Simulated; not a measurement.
**Molecular dynamics of Cs2RhCl5O**

input.yaml

```yaml
accuracy: low
crystal:
  lattice:
    - [3.779786, -8.95027, 0.0]
    - [3.779786, 8.95027, 0.0]
    - [0.0, 0.0, 8.624383]
  atoms:
    - { symbol: Cs, position: [0.530208, 0.469792, 0.25] }
    - { symbol: Cs, position: [0.469792, 0.530208, 0.75] }
    - { symbol: Cs, position: [0.242919, 0.757081, 0.25] }
    - { symbol: Cs, position: [0.757081, 0.242919, 0.75] }
    - { symbol: Rh, position: [0.891882, 0.108118, 0.25] }
    - { symbol: Rh, position: [0.108118, 0.891882, 0.75] }
    - { symbol: Cl, position: [0.7539055, 0.2460945, 0.25] }
    - { symbol: Cl, position: [0.2460945, 0.7539055, 0.75] }
    - { symbol: Cl, position: [0.661212, 0.886148, 0.450042] }
    - { symbol: Cl, position: [0.886148, 0.661212, 0.549958] }
    - { symbol: Cl, position: [0.661212, 0.886148, 0.049958] }
    - { symbol: Cl, position: [0.886148, 0.661212, 0.950042] }
    - { symbol: Cl, position: [0.338788, 0.113852, 0.549958] }
    - { symbol: Cl, position: [0.113852, 0.338788, 0.450042] }
    - { symbol: Cl, position: [0.338788, 0.113852, 0.950042] }
    - { symbol: Cl, position: [0.113852, 0.338788, 0.049958] }
    - { symbol: O, position: [0.99416, 0.00584, 0.25] }
    - { symbol: O, position: [0.00584, 0.99416, 0.75] }
basis:
  ecutwfc: 420.0
kpoints:
  mp_grid: { grid: [1, 1, 1] }
hamiltonian:
  xc: pbe
scf:
  occupations: { method: fermi_dirac, width: 0.05 }
  lower_state_search: "off"
md:
  timestep: 1
  n_steps: 80
  ensemble: nvt_nose_hoover
  temperature: 1500.0
  initial_velocities: zero
  seed: 884824
  nose_hoover: { tau: 100.0, chain_length: 1 }
```

Command:

```bash
$ dft run input.yaml --threads 1 --pin off --max-ram 3072MiB --backend cpu --events-out ev --progress --plain --runs-dir out
```

It starts from an unrelaxed structure (largest force component 1.73 eV/Å).

Output, in part (one step line in 3):

```
md step     0: t =     0.00 fs  T =     0.0 K  F+E_penalty+E_count = -47432.51416603 eV  E_kin = 0.000000 eV  conserved = -47432.51416603 eV  (21 SCF iters)
md step     3: t =     3.00 fs  T =     9.5 K  F+E_penalty+E_count = -47432.53505803 eV  E_kin = 0.020838 eV  conserved = -47432.51422961 eV  (14 SCF iters)
md step     6: t =     6.00 fs  T =    33.9 K  F+E_penalty+E_count = -47432.58880344 eV  E_kin = 0.074538 eV  conserved = -47432.51440749 eV  (4 SCF iters)
md step     9: t =     9.00 fs  T =    62.3 K  F+E_penalty+E_count = -47432.65097652 eV  E_kin = 0.136961 eV  conserved = -47432.51463938 eV  (3 SCF iters)
md step    12: t =    12.00 fs  T =    80.8 K  F+E_penalty+E_count = -47432.69074741 eV  E_kin = 0.177564 eV  conserved = -47432.51480008 eV  (5 SCF iters)
md step    15: t =    15.00 fs  T =    80.8 K  F+E_penalty+E_count = -47432.68932160 eV  E_kin = 0.177642 eV  conserved = -47432.51471879 eV  (4 SCF iters)
md step    18: t =    18.00 fs  T =    68.5 K  F+E_penalty+E_count = -47432.66030585 eV  E_kin = 0.150522 eV  conserved = -47432.51439761 eV  (3 SCF iters)
md step    21: t =    21.00 fs  T =    63.4 K  F+E_penalty+E_count = -47432.64721875 eV  E_kin = 0.139293 eV  conserved = -47432.51414167 eV  (6 SCF iters)
md step    24: t =    24.00 fs  T =    80.6 K  F+E_penalty+E_count = -47432.68321238 eV  E_kin = 0.177179 eV  conserved = -47432.51426488 eV  (2 SCF iters)
md step    27: t =    27.00 fs  T =   113.4 K  F+E_penalty+E_count = -47432.75244752 eV  E_kin = 0.249181 eV  conserved = -47432.51463418 eV  (4 SCF iters)
md step    30: t =    30.00 fs  T =   139.6 K  F+E_penalty+E_count = -47432.80567760 eV  E_kin = 0.306789 eV  conserved = -47432.51486508 eV  (16 SCF iters)
md step    33: t =    33.00 fs  T =   143.3 K  F+E_penalty+E_count = -47432.80815965 eV  E_kin = 0.314999 eV  conserved = -47432.51481469 eV  (6 SCF iters)
md step    36: t =    36.00 fs  T =   125.0 K  F+E_penalty+E_count = -47432.76185338 eV  E_kin = 0.274755 eV  conserved = -47432.51459732 eV  (7 SCF iters)
md step    39: t =    39.00 fs  T =    96.2 K  F+E_penalty+E_count = -47432.69306958 eV  E_kin = 0.211377 eV  conserved = -47432.51437152 eV  (5 SCF iters)
md step    42: t =    42.00 fs  T =    70.2 K  F+E_penalty+E_count = -47432.63167934 eV  E_kin = 0.154294 eV  conserved = -47432.51422623 eV  (4 SCF iters)
md step    45: t =    45.00 fs  T =    56.4 K  F+E_penalty+E_count = -47432.59793334 eV  E_kin = 0.123957 eV  conserved = -47432.51419034 eV  (3 SCF iters)
md step    48: t =    48.00 fs  T =    57.5 K  F+E_penalty+E_count = -47432.59723236 eV  E_kin = 0.126429 eV  conserved = -47432.51426599 eV  (3 SCF iters)
md step    51: t =    51.00 fs  T =    69.2 K  F+E_penalty+E_count = -47432.61921325 eV  E_kin = 0.152137 eV  conserved = -47432.51443563 eV  (6 SCF iters)
md step    54: t =    54.00 fs  T =    81.1 K  F+E_penalty+E_count = -47432.64059812 eV  E_kin = 0.178295 eV  conserved = -47432.51463199 eV  (4 SCF iters)
md step    57: t =    57.00 fs  T =    81.3 K  F+E_penalty+E_count = -47432.63528032 eV  E_kin = 0.178615 eV  conserved = -47432.51471470 eV  (4 SCF iters)
md step    60: t =    60.00 fs  T =    65.1 K  F+E_penalty+E_count = -47432.59418002 eV  E_kin = 0.143126 eV  conserved = -47432.51452798 eV  (16 SCF iters)
md step    63: t =    63.00 fs  T =    44.4 K  F+E_penalty+E_count = -47432.54410655 eV  E_kin = 0.097612 eV  conserved = -47432.51413855 eV  (5 SCF iters)
md step    66: t =    66.00 fs  T =    42.7 K  F+E_penalty+E_count = -47432.53675730 eV  E_kin = 0.093805 eV  conserved = -47432.51393457 eV  (6 SCF iters)
md step    69: t =    69.00 fs  T =    73.0 K  F+E_penalty+E_count = -47432.59890983 eV  E_kin = 0.160418 eV  conserved = -47432.51418705 eV  (4 SCF iters)
md step    72: t =    72.00 fs  T =   121.8 K  F+E_penalty+E_count = -47432.69801373 eV  E_kin = 0.267666 eV  conserved = -47432.51463131 eV  (7 SCF iters)
md step    75: t =    75.00 fs  T =   161.8 K  F+E_penalty+E_count = -47432.77287288 eV  E_kin = 0.355511 eV  conserved = -47432.51484156 eV  (6 SCF iters)
md step    78: t =    78.00 fs  T =   176.2 K  F+E_penalty+E_count = -47432.78803270 eV  E_kin = 0.387127 eV  conserved = -47432.51472684 eV  (8 SCF iters)
md step    80: t =    80.00 fs  T =   172.0 K  F+E_penalty+E_count = -47432.76719459 eV  E_kin = 0.377922 eV  conserved = -47432.51455375 eV  (16 SCF iters)
```

The run went to its last step. The conserved energy stayed within 0.04 meV per atom of its start (net change -0.022 meV per atom), so the integration is sound. The mean temperature of the second half is 94 % below the set value. A run of 0.08 ps of so small a system gives no equilibrium averages. Limits of this set-up: coarse k mesh, low accuracy level.

Mean squared displacements from the first frame to the last, about the centre of mass: Cs 0.00 Å², Rh 0.00 Å², Cl 0.01 Å², O 0.00 Å².

Last frame:

```xyz
18
Lattice="3.7798 -8.9503 0.0000 3.7798 8.9503 0.0000 0.0000 0.0000 8.6244" Properties=species:S:1:pos:R:3
Cs 3.780 -0.516 2.156
Cs 3.780 0.516 6.468
Cs 3.780 4.624 2.156
Cs 3.780 -4.624 6.468
Rh 3.780 -7.001 2.156
Rh 3.780 7.001 6.468
Cl 3.780 -4.608 2.156
Cl 3.780 4.608 6.468
Cl 5.848 2.065 3.777
Cl 5.848 -2.065 4.848
Cl 5.848 2.065 0.536
Cl 5.848 -2.065 8.089
Cl 1.712 -2.065 4.848
Cl 1.712 2.065 3.777
Cl 1.712 -2.065 8.089
Cl 1.712 2.065 0.536
O 3.780 -8.814 2.156
O 3.780 8.814 6.468
```

Run time: 6 min on 1 CPU thread of a shared host.
